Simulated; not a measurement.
**CH5AlFPS: single points with varied inputs**

How do the results and run time of CH5AlFPS respond when the settings are drawn wide?

The runs use an electronic-structure code, Gaussian basis; the settings change from run to run.

## Step 1: The relaxed structure

The structure was relaxed beforehand with PBE0-D4 in a triple-zeta def2 set.

10 atoms, charge 0, spin multiplicity 1.

Atoms are counted from 1 here; the program's logs count them from 0.

Bond lengths: F1–C2 1.367 Å, C2–Al3 1.983 Å, C2–S4 1.891 Å, C2–H6 1.091 Å, Al3–S4 2.467 Å, Al3–H7 1.585 Å, Al3–H8 1.580 Å, S4–P5 2.119 Å, P5–H9 1.421 Å, P5–H10 1.420 Å. Angles: F1–C2–Al3 121.7°, F1–C2–S4 108.6°, F1–C2–H6 109.1°, Al3–C2–S4 79.1°, Al3–C2–H6 124.4°, S4–C2–H6 106.0°, C2–Al3–S4 48.8°, C2–Al3–H7 116.6°, C2–Al3–H8 117.4°, S4–Al3–H7 108.5°, S4–Al3–H8 109.7°, H7–Al3–H8 125.9°, C2–S4–Al3 52.1°, C2–S4–P5 104.7°, Al3–S4–P5 104.9°, S4–P5–H9 96.8°, S4–P5–H10 97.8°, H9–P5–H10 93.9°.

As a file:

```
F    -1.2700   -0.8630    1.9018
C    -0.3474   -0.3563    1.0297
Al    0.6578   -1.5241   -0.2182
S    -1.2133    0.0365   -0.6048
P    -0.3005    1.8253   -1.2804
H     0.0189    0.5975    1.4127
H     1.9669   -0.9089   -0.8659
H     0.1537   -3.0119   -0.3850
H    -0.6058    2.6129   -0.1371
H     1.0226    1.5407   -0.8501
```

## Step 2: B2GP-PLYP/def2-mTZVPP

Options: charge +1, multiplicity 2.

File in.yaml:

```yaml
crystal:
  periodic: [false, false, false]
  atoms:
    - {symbol: F, position_ang: [-1.270002, -0.862972, 1.901816]}
    - {symbol: C, position_ang: [-0.347405, -0.356285, 1.029707]}
    - {symbol: Al, position_ang: [0.657783, -1.524116, -0.218157]}
    - {symbol: S, position_ang: [-1.213254, 0.036525, -0.604838]}
    - {symbol: P, position_ang: [-0.300460, 1.825334, -1.280364]}
    - {symbol: H, position_ang: [0.018883, 0.597481, 1.412749]}
    - {symbol: H, position_ang: [1.966901, -0.908900, -0.865858]}
    - {symbol: H, position_ang: [0.153717, -3.011868, -0.385037]}
    - {symbol: H, position_ang: [-0.605795, 2.612889, -0.137148]}
    - {symbol: H, position_ang: [1.022633, 1.540714, -0.850068]}
basis:
  gaussian: {orbitals: def2-mTZVPP}
total_charge: 1
magnetization: {spin_polarized: true, initial_magnetization: 1}
hamiltonian: {xc: {name: B2GP-PLYP}}
output: {forces: true}
```

The run is started by

```sh
> dft run in.yaml --threads 4 --pin off --events-out ev --progress --plain --max-ram 10444MiB
```

Log (excerpt; [...] marks lines left out):

```text
Functional definition: B2GP-PLYP
  name "B2GP-PLYP"
  cite "Karton, Tarnopolsky, Lamère, Schatz & Martin, J. Phys. Chem. A 112, 12868 (2008) doi:10.1021/jp801805p"
  cite "Becke, Phys. Rev. A 38, 3098 (1988) doi:10.1103/PhysRevA.38.3098"
  cite "Lee, Yang & Parr, Phys. Rev. B 37, 785 (1988) doi:10.1103/PhysRevB.37.785"
[...]
1316 factors; integrals over basis functions are off by at most 1.5e-3 eV
[...]
mean field -30522.39879439 eV, -1121.6774668690 hartree, gradient 6.8e-6 eV, S^2 0.768389; 2 other end points of the search recorded, 0 dependent functions left out
17 core orbitals not correlated: weight in the atoms' cores, before any rotation towards them, 1.000 or more for the frozen orbitals, at most 0.000 for the correlated occupied ones
reference -30522.39892756 eV, -1121.6774717629 hartree; 15, 14 occupied and 112, 113 virtual orbitals, 1316 factors
second order -21.81928106 eV of doubles, -0.00000000 eV of singles
[...]
Total energy: -30530.25386874 eV, -1121.9661355270 hartree
Atom 0 at    -1.270002    -0.862972     1.901816 Å, force     1.597193     0.005682    -0.911391 eV/Å
Atom 1 at    -0.347405    -0.356285     1.029707 Å, force    -4.091217     2.234723     1.578264 eV/Å
Atom 2 at     0.657783    -1.524116    -0.218157 Å, force     1.594546    -2.158829    -1.968136 eV/Å
Atom 3 at    -1.213254     0.036525    -0.604838 Å, force     0.167279    -0.986506     0.424943 eV/Å
Atom 4 at    -0.300460     1.825334    -1.280364 Å, force     0.378864     0.863866     0.269756 eV/Å
Atom 5 at     0.018883     0.597481     1.412749 Å, force     0.846279    -0.387484     0.305192 eV/Å
Atom 6 at     1.966901    -0.908900    -0.865858 Å, force    -0.328901     0.181592     0.466029 eV/Å
Atom 7 at     0.153717    -3.011868    -0.385037 Å, force    -0.066390     0.437870     0.346674 eV/Å
Atom 8 at    -0.605795     2.612889    -0.137148 Å, force    -0.027440    -0.132463    -0.177676 eV/Å
Atom 9 at     1.022633     1.540714    -0.850068 Å, force    -0.070214    -0.058451    -0.333655 eV/Å
Dipole moment:     0.393917     0.433263     0.019127 e Å
```

Wall time 8 s (4 threads of INTEL XEON PLATINUM 8581C at 2.30GHz, shared host); peak memory 0.89 GiB.

Largest force 4.922 eV/Å, ⟨S²⟩ 0.768.

## Step 3: SVWN5/def2-mTZVP

in.yaml, as its differences from that of step 2:

```diff
@@ -14,6 +14,3 @@
 basis:
-  gaussian: {orbitals: def2-mTZVPP}
-total_charge: 1
-magnetization: {spin_polarized: true, initial_magnetization: 1}
-hamiltonian: {xc: {name: B2GP-PLYP}}
-output: {forces: true}
+  gaussian: {orbitals: def2-mTZVP}
+hamiltonian: {xc: {name: SVWN5}}
```

The command is unchanged.

Log:

```text
Functional definition: SVWN5
  name "SVWN5"
  cite "Dirac, Proc. Camb. Phil. Soc. 26, 376 (1930) doi:10.1017/S0305004100016108"
  cite "Slater, Phys. Rev. 81, 385 (1951) doi:10.1103/PhysRev.81.385"
  cite "Vosko, Wilk & Nusair, Can. J. Phys. 58, 1200 (1980) doi:10.1139/p80-159"
  exchange = slater_x
  correlation = vwn5_c
1225 factors; their error is unknown
mean field evaluation 1: about -30424.3622 eV, gradient 4.7e1 eV
mean field evaluation 2: about -30411.3018 eV, gradient 8.0e1 eV
mean field evaluation 4: about -30429.7334 eV, gradient 6.1e0 eV
mean field evaluation 8: about -30429.8399 eV, gradient 1.5e-1 eV
mean field evaluation 16: about -30429.7986 eV, gradient 1.1e-4 eV
mean field -30429.79864210 eV, -1118.2744740387 hartree, gradient 3.9e-5 eV, S^2 0.000000; 0 other end points of the search recorded, 0 dependent functions left out
reference -30429.79868537 eV, -1118.2744756291 hartree; 32, 32 occupied and 87, 87 virtual orbitals, 1225 factors
Total energy: -30429.79868537 eV, -1118.2744756291 hartree
```

Wall time 0.4 s (4 threads of INTEL XEON PLATINUM 8581C at 2.30GHz, shared host).

## Step 4: revPBE/def2-mTZVP

This run has multiplicity 3, atoms shaken by 0.03 Å.

File in.yaml:

```yaml
crystal:
  periodic: [false, false, false]
  atoms:
    - {symbol: F, position_ang: [-1.244799, -0.927787, 1.920546]}
    - {symbol: C, position_ang: [-0.319344, -0.364123, 1.013750]}
    - {symbol: Al, position_ang: [0.673386, -1.551289, -0.273812]}
    - {symbol: S, position_ang: [-1.222841, 0.056855, -0.643028]}
    - {symbol: P, position_ang: [-0.277950, 1.768997, -1.308914]}
    - {symbol: H, position_ang: [-0.008097, 0.555383, 1.403767]}
    - {symbol: H, position_ang: [2.007787, -0.905712, -0.845875]}
    - {symbol: H, position_ang: [0.166944, -2.941550, -0.339556]}
    - {symbol: H, position_ang: [-0.583033, 2.570315, -0.141829]}
    - {symbol: H, position_ang: [1.011934, 1.541731, -0.825260]}
basis:
  gaussian: {orbitals: def2-mTZVP}
magnetization: {spin_polarized: true, initial_magnetization: 2}
hamiltonian: {xc: {name: revPBE}}
output: {forces: true}
```

Same command.

Log (excerpt; [...] marks lines left out):

```text
Functional definition: revPBE
  name "revPBE"
  cite "Zhang & Yang, Phys. Rev. Lett. 80, 890 (1998) doi:10.1103/PhysRevLett.80.890"
  cite "Perdew, Burke & Ernzerhof, Phys. Rev. Lett. 77, 3865 (1996) doi:10.1103/PhysRevLett.77.3865"
[...]
1225 factors; their error is unknown
[...]
mean field -30546.37942511 eV, -1122.5587387931 hartree, gradient 5.8e-6 eV, S^2 2.004886; 8 other end points of the search recorded, 0 dependent functions left out
[...]
reference -30546.37948489 eV, -1122.5587409902 hartree; 33, 31 occupied and 86, 88 virtual orbitals, 1225 factors
Total energy: -30546.37948489 eV, -1122.5587409902 hartree
Atom 0 at    -1.244799    -0.927787     1.920546 Å, force     1.065491     0.040228    -0.219377 eV/Å
Atom 1 at    -0.319344    -0.364123     1.013750 Å, force    -2.609357    -1.695435     2.022707 eV/Å
Atom 2 at     0.673386    -1.551289    -0.273812 Å, force     1.295505     0.489500    -0.142451 eV/Å
Atom 3 at    -1.222841     0.056855    -0.643028 Å, force    -0.825509    -1.058818    -1.329348 eV/Å
Atom 4 at    -0.277950     1.768997    -1.308914 Å, force    -0.571914     2.858625    -1.036993 eV/Å
Atom 5 at    -0.008097     0.555383     1.403767 Å, force     1.324327     1.481395     0.976596 eV/Å
Atom 6 at     2.007787    -0.905712    -0.845875 Å, force     0.060960     0.241562    -0.063234 eV/Å
Atom 7 at     0.166944    -2.941550    -0.339556 Å, force    -0.673831    -1.651526    -0.071485 eV/Å
Atom 8 at    -0.583033     2.570315    -0.141829 Å, force    -0.221938     0.023011    -0.175008 eV/Å
Atom 9 at     1.011934     1.541731    -0.825260 Å, force     1.156266    -0.728542     0.038594 eV/Å
Dipole moment:     0.087207     0.357613     0.138659 e Å
```

Run time: 3.7 s. Hardware: 4 threads of INTEL XEON PLATINUM 8581C at 2.30GHz, shared host; peak memory 0.34 GiB.

Largest force 3.711 eV/Å, dipole 1.89 D, ⟨S²⟩ 2.005.

## Step 5: BHLYP/aug-cc-pVDZ

Set apart from the defaults: D3(BJ) with three-body dispersion, the search for lower states set to light.

File in.yaml:

```yaml
crystal:
  periodic: [false, false, false]
  atoms:
    - {symbol: F, position_ang: [-1.270002, -0.862972, 1.901816]}
    - {symbol: C, position_ang: [-0.347405, -0.356285, 1.029707]}
    - {symbol: Al, position_ang: [0.657783, -1.524116, -0.218157]}
    - {symbol: S, position_ang: [-1.213254, 0.036525, -0.604838]}
    - {symbol: P, position_ang: [-0.300460, 1.825334, -1.280364]}
    - {symbol: H, position_ang: [0.018883, 0.597481, 1.412749]}
    - {symbol: H, position_ang: [1.966901, -0.908900, -0.865858]}
    - {symbol: H, position_ang: [0.153717, -3.011868, -0.385037]}
    - {symbol: H, position_ang: [-0.605795, 2.612889, -0.137148]}
    - {symbol: H, position_ang: [1.022633, 1.540714, -0.850068]}
basis:
  gaussian: {orbitals: aug-cc-pVDZ}
hamiltonian: {xc: {name: BHLYP}, dispersion: d3bjatm}
scf: {lower_state_search: light}
```

The command is unchanged.

Log:

```text
Functional definition: BHLYP
  name "BHLYP"
  cite "Becke, J. Chem. Phys. 98, 1372 (1993) doi:10.1063/1.464304"
  cite "Becke, Phys. Rev. A 38, 3098 (1988) doi:10.1103/PhysRevA.38.3098"
  cite "Lee, Yang & Parr, Phys. Rev. B 37, 785 (1988) doi:10.1103/PhysRevB.37.785"
  parameter a = 0.5
  exchange = (1 - a)*b88_x + a*exact_x
  correlation = lyp_c
1923 factors; their error is unknown
mean field evaluation 1: about -30551.5767 eV, gradient 3.0e1 eV
mean field evaluation 2: about -30551.7417 eV, gradient 3.0e1 eV
mean field evaluation 4: about -30553.8946 eV, gradient 9.4e-1 eV
mean field evaluation 8: about -30554.3459 eV, gradient 2.7e-1 eV
mean field evaluation 16: about -30554.3461 eV, gradient 2.2e-5 eV
mean field -30554.34606940 eV, -1122.8515075708 hartree, gradient 2.2e-5 eV, S^2 0.000000; 0 other end points of the search recorded, 0 dependent functions left out
reference -30554.34630585 eV, -1122.8515162601 hartree; 32, 32 occupied and 140, 140 virtual orbitals, 1923 factors
Total energy: -30554.79461630 eV, -1122.8679913654 hartree
```

Wall time 1.8 s (4 threads of INTEL XEON PLATINUM 8581C at 2.30GHz, shared host); peak memory 0.51 GiB.

## Step 6: CAM-B3LYP/cc-pVTZ

in.yaml, as its differences from that of step 5:

```diff
@@ -14,4 +14,3 @@
 basis:
-  gaussian: {orbitals: aug-cc-pVDZ}
-hamiltonian: {xc: {name: BHLYP}, dispersion: d3bjatm}
-scf: {lower_state_search: light}
+  gaussian: {orbitals: cc-pVTZ}
+hamiltonian: {xc: {name: CAM-B3LYP}}
```

Same command.

Log (excerpt; [...] marks lines left out):

```text
Functional definition: CAM-B3LYP
  name "CAM-B3LYP"
  cite "Yanai, Tew & Handy, Chem. Phys. Lett. 393, 51 (2004) doi:10.1016/j.cplett.2004.06.011"
  cite "Iikura, Tsuneda, Yanai & Hirao, J. Chem. Phys. 115, 3540 (2001) doi:10.1063/1.1383587"
  cite "Becke, Phys. Rev. A 38, 3098 (1988) doi:10.1103/PhysRevA.38.3098"
  cite "Lee, Yang & Parr, Phys. Rev. B 37, 785 (1988) doi:10.1103/PhysRevB.37.785"
  cite "Vosko, Wilk & Nusair, Can. J. Phys. 58, 1200 (1980) doi:10.1139/p80-159"
[...]
  # Exact exchange under (alpha + beta erf(omega r))/r, Becke's under what is left of 1/r.
[...]
1447 factors; their error is unknown
340 factors; integrals over basis functions are off by at most 1.5e-5 eV
[...]
mean field -30557.52389247 eV, -1122.9682904146 hartree, gradient 4.8e-5 eV, S^2 0.000000; 0 other end points of the search recorded, 0 dependent functions left out
reference -30557.52403617 eV, -1122.9682956957 hartree; 32, 32 occupied and 200, 200 virtual orbitals, 1447 factors
Total energy: -30557.52403617 eV, -1122.9682956957 hartree
```

Wall time 1.9 s (4 threads of INTEL XEON PLATINUM 8581C at 2.30GHz, shared host); peak memory 0.6 GiB.

(Part 1 of 2 ends here.)

Hardware used for the timed runs behind this: 4 threads of Intel Xeon Platinum 8581C. The machines were shared, and the program was a development build.
